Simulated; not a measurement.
# Hf2N: how settings move the results, part 2 of 2

The task, for Hf2N: see how the k-point mesh moves the results.

DFT PBEsol, scalar-relativistic, plane waves, PAW.

### 12 K-point mesh set to 10×10×16

input.yaml reads:

```yaml
crystal:
  lattice:
    - [5.31312402, 0.0, 0.0]
    - [0.0, 5.31312402, 0.0]
    - [0.0, 0.0, 3.24209839]
  atoms:
    - { symbol: Hf, position: [0.29553637, 0.29553637, 0.0] }
    - { symbol: Hf, position: [0.70446363, 0.70446363, 0.0] }
    - { symbol: Hf, position: [0.79553637, 0.20446363, 0.5] }
    - { symbol: Hf, position: [0.20446363, 0.79553637, 0.5] }
    - { symbol: "N", position: [0.0, 0.0, 0.0] }
    - { symbol: "N", position: [0.5, 0.5, 0.5] }
basis:
  ecutwfc: 420
kpoints:
  mp_grid: { grid: [10, 10, 16] }
hamiltonian:
  xc: pbesol
scf:
  occupations: { method: gaussian, width: 0.1 }
output:
  forces: true
  stress: true
  eigenvalues: true
  write_density: true
  write_potential: true
  elf: true
  volumetric_format: npy
```

Run with:

```console
$ dft run input.yaml --threads 1 --pin off --max-ram 2560MiB --backend cpu --events-out ev --progress --plain --runs-dir out
```

What it wrote:

```text
[... 33 lines left out ...]
SCF 1 converged in 8 iterations: F = -63157.090183 eV  dr2 = 1.78e-8
SCF converged after 8 iterations
Free energy (F): -63157.090183 eV
Harris-Foulkes:  -63157.090183 eV  (|F-HF|=1.38e-8)
Internal energy: -63157.077543 eV  (E = F + TS)
E sigma→0 (E₀):  -63157.083863 eV
Entropy (-TS):   -0.012639 eV (-2.107 meV/atom)
Fermi energy:    20.948581 eV
--- Per-component energies (eV) ---
  E_band       = 380.068278
  E_kinetic    = 1960.938231
  E_local      = -19976.220325  (includes V_loc(G=0)·N_el)
  E_nonlocal   = -4862.936614
  E_hartree    = 9418.296906
  E_xc         = -1312.306667
  E_vxc        = -1219.490674  (∫ρ·V_xc dr)
  E_paw        = -27473.522318  (= ΣΔE_a)
  E_vpaw       = 5641.182789  (= ΣTr[D̂ρ^β])
  E_aug_tail   = 0.000184  (compensation charges beyond the density's cutoff)
  E_ewald      = -20916.387504
  E_core_change = 5.060564  (= ΣΔE_core)
  E_smearing   = -0.012639  (= −TS)
  E_closure    = -0.000000  (closes the sum)
  Σ components = -63157.090183   (vs F -63157.090183, Δ=0.00e0)
--- Forces (eV/Å), atoms counted from 1 ---
  atom   1  Hf     0.00581458     0.00581458    -0.00000000
  atom   2  Hf    -0.00581458    -0.00581458     0.00000000
  atom   3  Hf     0.00581458    -0.00581458     0.00000000
  atom   4  Hf    -0.00581458     0.00581458    -0.00000000
  atom   5  N      0.00000000     0.00000000     0.00000000
  atom   6  N      0.00000000    -0.00000000    -0.00000000
  max |Σ_I F_I| component: 3.12e-17 eV/Å
--- Stress (GPa, compression-positive) ---
       -2.113133      -0.000000      -0.000000
       -0.000000      -2.113133      -0.000000
       -0.000000      -0.000000      -2.581343
  P = ⅓ Tr σ = -2.2692 GPa (-22.692 kbar)
--- Band table (eV; the first three rows and the last of 189) ---
  k-point 0: bands = ["-40.7273", "-40.6620", "-40.6620", "-40.6336", "-10.2161", "-9.7184", "-9.6561", "-9.6561", "-9.4335", "-9.2831", "-9.1966", "-9.1966", "-9.0730", "-9.0730", "-9.0712", "-9.0364", "4.7613", "6.5412", "9.3121", "9.3179", "9.3179", "9.3352", "9.3474", "9.3587", "9.3587", "9.3601", "9.3601", "9.3631", "9.3685", "9.3690", "9.3717", "9.3723", "9.3723", "9.3866", "9.3886", "9.3886", "9.3988", "9.3992", "9.3992", "9.4011", "9.4077", "9.4245", "9.4252", "9.4355", "9.4355", "9.4693", "14.1611", "14.1611", "15.3992", "16.1650", "16.4266", "16.4266", "17.4670", "18.7967", "20.8085", "21.7245", "21.9542", "22.0598", "22.0598", "22.4914", "22.6818", "22.6818", "23.6677", "24.0210", "24.1871", "24.1871", "27.0457", "27.0457", "27.5707"]
  k-point 1: bands = ["-40.7257", "-40.6614", "-40.6614", "-40.6339", "-10.2062", "-9.7107", "-9.6491", "-9.6491", "-9.4452", "-9.2898", "-9.2127", "-9.2127", "-9.0920", "-9.0762", "-9.0762", "-9.0417", "4.7940", "6.5361", "9.3138", "9.3197", "9.3197", "9.3367", "9.3470", "9.3556", "9.3556", "9.3602", "9.3602", "9.3644", "9.3661", "9.3678", "9.3726", "9.3751", "9.3751", "9.3875", "9.3875", "9.3884", "9.3978", "9.4002", "9.4002", "9.4014", "9.4094", "9.4234", "9.4247", "9.4340", "9.4340", "9.4677", "14.2316", "14.2316", "15.2512", "16.3338", "16.4291", "16.4291", "17.3824", "18.8702", "20.7545", "21.5712", "21.6417", "21.6417", "22.0625", "22.5963", "23.0637", "23.0637", "23.7434", "24.1491", "24.1579", "24.1579", "27.0932", "27.0932", "27.4063"]
  k-point 2: bands = ["-40.7213", "-40.6596", "-40.6596", "-40.6348", "-10.1773", "-9.6882", "-9.6287", "-9.6287", "-9.4775", "-9.3110", "-9.2576", "-9.2576", "-9.1501", "-9.0868", "-9.0868", "-9.0575", "4.8875", "6.5185", "9.3187", "9.3250", "9.3250", "9.3409", "9.3461", "9.3493", "9.3493", "9.3614", "9.3614", "9.3617", "9.3649", "9.3676", "9.3754", "9.3788", "9.3788", "9.3861", "9.3861", "9.3910", "9.3951", "9.4023", "9.4023", "9.4024", "9.4111", "9.4235", "9.4241", "9.4299", "9.4299", "9.4629", "14.4326", "14.4326", "14.9830", "16.4346", "16.4346", "16.6777", "17.1520", "19.0745", "20.6058", "21.0435", "21.0435", "21.2747", "22.2488", "22.8985", "23.5648", "23.5648", "23.9272", "24.0707", "24.0707", "24.5244", "27.0298", "27.2639", "27.2639"]
  k-point 188: bands = ["-40.6627", "-40.6627", "-40.6472", "-40.6472", "-10.0488", "-10.0488", "-9.8096", "-9.8096", "-9.3255", "-9.3255", "-9.2922", "-9.2922", "-9.2848", "-9.2848", "-9.1500", "-9.1500", "5.8578", "5.8578", "9.3410", "9.3410", "9.3589", "9.3589", "9.3598", "9.3598", "9.3619", "9.3619", "9.3641", "9.3641", "9.3645", "9.3645", "9.3778", "9.3778", "9.3878", "9.3878", "9.3884", "9.3884", "9.3939", "9.3939", "9.4038", "9.4038", "9.4060", "9.4060", "9.4076", "9.4076", "9.4405", "9.4405", "15.1954", "15.1954", "15.5029", "15.5029", "16.0147", "16.0147", "19.2482", "19.2482", "20.0825", "20.0825", "20.3587", "20.3587", "22.2150", "22.2150", "23.8406", "23.8406", "25.5203", "25.5203", "26.6238", "26.6238", "27.1950", "27.1950", "27.6874"]
```

It took 39 s on 1 thread of Intel Xeon 6975P-C (Granite Rapids), shared host; peak memory 1 GiB.

Density in a lattice plane of the grid's cell (edges 5.31 and 5.31 Å, at 0.000 of the third edge), which holds Hf and N.

Values in e/Å³, 12 rows by 12 columns:
```
 2.63  1.50  0.46  0.20  0.16  0.16  0.16  0.22  0.37  0.39  0.54  1.55
 0.64  0.46  0.26  0.19  0.17  0.17  0.25  1.14  4.54  4.17  1.07  0.54
 0.22  0.20  0.19  0.19  0.18  0.19  0.45  4.99 22.90 21.00  4.17  0.39
 0.16  0.16  0.17  0.18  0.18  0.19  0.47  5.46 25.09 22.90  4.54  0.37
 0.15  0.16  0.17  0.19  0.19  0.19  0.25  1.33  5.46  4.99  1.14  0.22
 0.15  0.16  0.25  0.45  0.47  0.25  0.19  0.25  0.47  0.45  0.25  0.16
 0.15  0.22  1.14  4.99  5.46  1.33  0.25  0.19  0.19  0.19  0.17  0.16
 0.16  0.37  4.54 22.90 25.09  5.46  0.47  0.19  0.18  0.18  0.17  0.16
 0.22  0.39  4.17 21.00 22.90  4.99  0.45  0.19  0.18  0.19  0.19  0.20
 0.64  0.54  1.07  4.17  4.54  1.14  0.25  0.17  0.17  0.19  0.26  0.46
 2.63  1.55  0.54  0.39  0.37  0.22  0.16  0.16  0.16  0.20  0.46  1.50
 3.49  2.63  0.64  0.22  0.16  0.15  0.15  0.15  0.16  0.22  0.64  2.63
```
Columns run along the first of these edges and rows up along the second, over one cell in 12 and 12 even steps from the bottom left corner. Atoms in the plane (fractional): Hf at (0.30, 0.30), Hf at (0.70, 0.70), N at (0.00, 0.00).

ELF in the same plane.

Ten even steps from '0' (0.00) to '9' (0.84):
```
368975334677643211136986
899864345676421222223799
987643345664223577632368
665332346653236899984224
333333456652258999997312
234445567642258999998411
356666676642248999997412
567766655432125899975213
676543322221112466542224
764322222111111122222346
642224566421112222334567
531257999852123455666776
321479999984224667666665
211489999985224676554443
321379999985225665433333
642248999863235664323356
986323677532246654334678
899732222212467654346899
368963111234677643357986
027985323456765432358972
```
Columns run along the first of these edges and rows up along the second, over one cell in 24 and 20 even steps from the bottom left corner. Atoms in the plane (fractional): Hf at (0.30, 0.30), Hf at (0.70, 0.70), N at (0.00, 0.00).

Both are smooth fields of the valence electrons: close to the nuclei they are not physical.

Outside the cores ELF peaks at 0.81 in the shell around N, 0.6 Å from N; 0.61 between the atoms, 2.0 Å from Hf.

Result: -10526.1806 eV/atom at zero smearing, pressure -2.27 GPa, largest force 0.008 eV/Å and no gap on the mesh.

### 13 K-point mesh: 12×12×18

Changes to input.yaml since step 12:

```diff
@@ -15,3 +15,3 @@
 kpoints:
-  mp_grid: { grid: [10, 10, 16] }
+  mp_grid: { grid: [12, 12, 18] }
 hamiltonian:
```

Run with:

```console
$ dft run input.yaml --threads 1 --pin off --max-ram 2560MiB --backend cpu --events-out ev --progress --plain --runs-dir out
```

What it wrote (excerpt; [...] marks lines left out):

```text
Warning: RAYON_NUM_THREADS=1 ignored (pool sized by the plan → 1); use --threads N
[...]
Pseudopotentials: kind: paw
Pseudopotential: Hf, paw, valence charge 26, recommended cutoff 420 eV (normal), Hf.paw
Pseudopotential: N, paw, valence charge 5, recommended cutoff 420 eV (normal), N.paw
Functional definition: PBEsol
[...]
Crystal: 6 atoms, lattice volume = 91.522 Å³
Basis set: ecut = 420 eV, 1811 PW (Γ), exchange–correlation on 72×72×48 points (8 copies of the dense FFT grid, shifted against one another)
Bands: 69, of which v1, the nominal top of the filled ones, is band 57 counted from 1 (56 counted from 0)
Symmetry: 16 space group operations
Space group: P42/mnm (ITA 136), of the structure as read, at distance tolerance 4.5e-5 Å
k-points: 280 of 2592
[...]
SCF iter   1: F=—  HF=-63157.092575 eV  |F-HF|=—  |Δ(HF+E_count)|=         —  Δρ=6.46e-3  dr2=1.85e-2  ethr=1.77e-3  ⟨swp⟩=4.5  Hψ=56091  notcnv=0  defer=367
[...]
SCF iter   8: F=-63157.090758 eV  HF=-63157.090758 eV  |F-HF|=1.41e-8  |Δ(HF+E_count)|=   5.73e-8  Δρ=3.73e-6  dr2=1.81e-8  ethr=8.77e-11  ⟨swp⟩=13.9  Hψ=145816  notcnv=0
[...]
SCF converged after 8 iterations
Free energy (F): -63157.090758 eV
[...]
E sigma→0 (E₀):  -63157.084724 eV
Entropy (-TS):   -0.012068 eV (-2.011 meV/atom)
Fermi energy:    20.939767 eV
[...]
--- Forces (eV/Å), atoms counted from 1 ---
  atom   1  Hf     0.00390149     0.00390149    -0.00000000
  atom   2  Hf    -0.00390149    -0.00390149     0.00000000
  atom   3  Hf     0.00390149    -0.00390149     0.00000000
  atom   4  Hf    -0.00390149     0.00390149    -0.00000000
  atom   5  N      0.00000000     0.00000000     0.00000000
  atom   6  N      0.00000000     0.00000000    -0.00000000
[...]
--- Stress (GPa, compression-positive) ---
       -2.080561      -0.000000      -0.000000
       -0.000000      -2.080561      -0.000000
       -0.000000      -0.000000      -2.670217
  P = ⅓ Tr σ = -2.2771 GPa (-22.771 kbar)
--- Band table (eV; the first three rows and the last of 280) ---
[...]
```

Wall time 57 s (1 thread of Intel Xeon 6975P-C (Granite Rapids), shared host); peak memory 1.3 GiB.

Density in a lattice plane of the grid's cell (edges 5.31 and 5.31 Å, at 0.000 of the third edge), which holds Hf and N.

Ten even steps from '0' (0.15 e/Å³) to '9' (34.26 e/Å³):
```
000000000000000000000000
000000000000000000000000
000000000000000000000000
000000000000000123210000
000000000000001367631000
000000000000001489741000
000000000000001356521000
000000000000000122210000
000000000000000000000000
000000000000000000000000
000000000000000000000000
000001222100000000000000
000012565310000000000000
000014798410000000000000
000013676310000000000000
000001232100000000000000
000000000000000000000000
000000000000000000000000
000000000000000000000000
000000000000000000000000
```
Columns run along the first of these edges and rows up along the second, over one cell in 24 and 20 even steps from the bottom left corner. Atoms in the plane (fractional): Hf at (0.30, 0.30), Hf at (0.70, 0.70), N at (0.00, 0.00).

ELF in the same plane.

Values, 12 rows by 12 columns:
```
0.66 0.79 0.58 0.31 0.46 0.60 0.41 0.18 0.16 0.14 0.41 0.79
0.69 0.58 0.31 0.28 0.50 0.52 0.20 0.37 0.69 0.64 0.26 0.41
0.28 0.31 0.28 0.37 0.57 0.43 0.21 0.71 0.83 0.83 0.64 0.14
0.28 0.46 0.50 0.57 0.61 0.37 0.19 0.73 0.83 0.83 0.69 0.16
0.49 0.60 0.52 0.43 0.37 0.26 0.11 0.38 0.73 0.71 0.37 0.18
0.60 0.41 0.20 0.21 0.19 0.11 0.11 0.11 0.19 0.21 0.20 0.41
0.49 0.18 0.37 0.71 0.73 0.38 0.11 0.26 0.37 0.43 0.52 0.60
0.28 0.16 0.69 0.83 0.83 0.73 0.19 0.37 0.61 0.57 0.50 0.46
0.28 0.14 0.64 0.83 0.83 0.71 0.21 0.43 0.57 0.37 0.28 0.31
0.69 0.41 0.26 0.64 0.69 0.37 0.20 0.52 0.50 0.28 0.31 0.58
0.66 0.79 0.41 0.14 0.16 0.18 0.41 0.60 0.46 0.31 0.58 0.79
0.00 0.66 0.69 0.28 0.28 0.49 0.60 0.49 0.28 0.28 0.69 0.66
```
Columns run along the first of these edges and rows up along the second, over one cell in 12 and 12 even steps from the bottom left corner. Atoms in the plane (fractional): Hf at (0.30, 0.30), Hf at (0.70, 0.70), N at (0.00, 0.00).

Both are smooth fields of the valence electrons: close to the nuclei they are not physical.

Outside the cores ELF peaks at 0.81 in the shell around N, 0.6 Å from N; 0.61 between the atoms, 2.0 Å from Hf.

Result: -10526.1808 eV/atom at zero smearing, pressure -2.28 GPa, largest force 0.006 eV/Å and no gap on the mesh.

### 14 What the k-point mesh changes

ΔE: energy per atom at zero smearing, less that of the run at 12×12×18. Pressure is positive in compression.

| mesh | ΔE (meV/atom) | pressure (GPa) | largest change of a force component (eV/Å) | irreducible points | SCF cycles | CPU time |
| --- | --- | --- | --- | --- | --- | --- |
| 1×1×1 | 734 | 8.59 | 0.548 | 1 | 9 | 0.67 s |
| 1×1×2 | 49.2 | 0.44 | 0.673 | 2 | 8 | 0.79 s |
| 2×2×4 | -14.7 | -2.50 | 0.112 | 9 | 7 | 2 s |
| 4×4×4 | 12.4 | -2.20 | 0.092 | 18 | 8 | 3.5 s |
| 4×4×6 | -3.41 | -2.31 | 0.057 | 24 | 7 | 4 s |
| 4×4×8 | 4.90 | -2.23 | 0.043 | 30 | 7 | 4.7 s |
| 6×6×8 | 3.83 | -2.28 | 0.016 | 50 | 8 | 8.2 s |
| 6×6×10 | -0.86 | -2.27 | 0.005 | 60 | 8 | 9.8 s |
| 8×8×12 | -0.07 | -2.27 | 0.001 | 105 | 8 | 20 s |
| 10×10×14 | 0.21 | -2.28 | 0.009 | 168 | 8 | 27 s |
| 10×10×16 | 0.14 | -2.27 | 0.002 | 189 | 8 | 39 s |
| 12×12×18 | 0.00 | -2.28 | 0.000 | 280 | 8 | 57 s |

Times: CPU seconds on a shared machine, a rough guide.

### 15 Outcome

This closing draws on all 2 parts.

| quantity | value |
| --- | --- |
| k-point mesh: within 10 and 1 meV/atom of 12×12×18 from | 4×4×6; 6×6×10 |

What this shows: In the sweep of the k-point mesh, 6×6×10 already comes within 1 meV/atom of the reference, and so do all later runs, at about 0.17 of the reference's time. The reference is only the best run made, not a proven limit. The error changes sign along the series, since a k mesh isn't variational, and a metal needs dense meshes to resolve its Fermi surface. Forces stay within 0.01 eV/Å of the reference from 6×6×10 on. Spin-orbit coupling is left out for Hf.

Counted by bands, a gap of 0.04 eV stays open on the mesh in one run that reads as metallic: the smearing reaches across it.
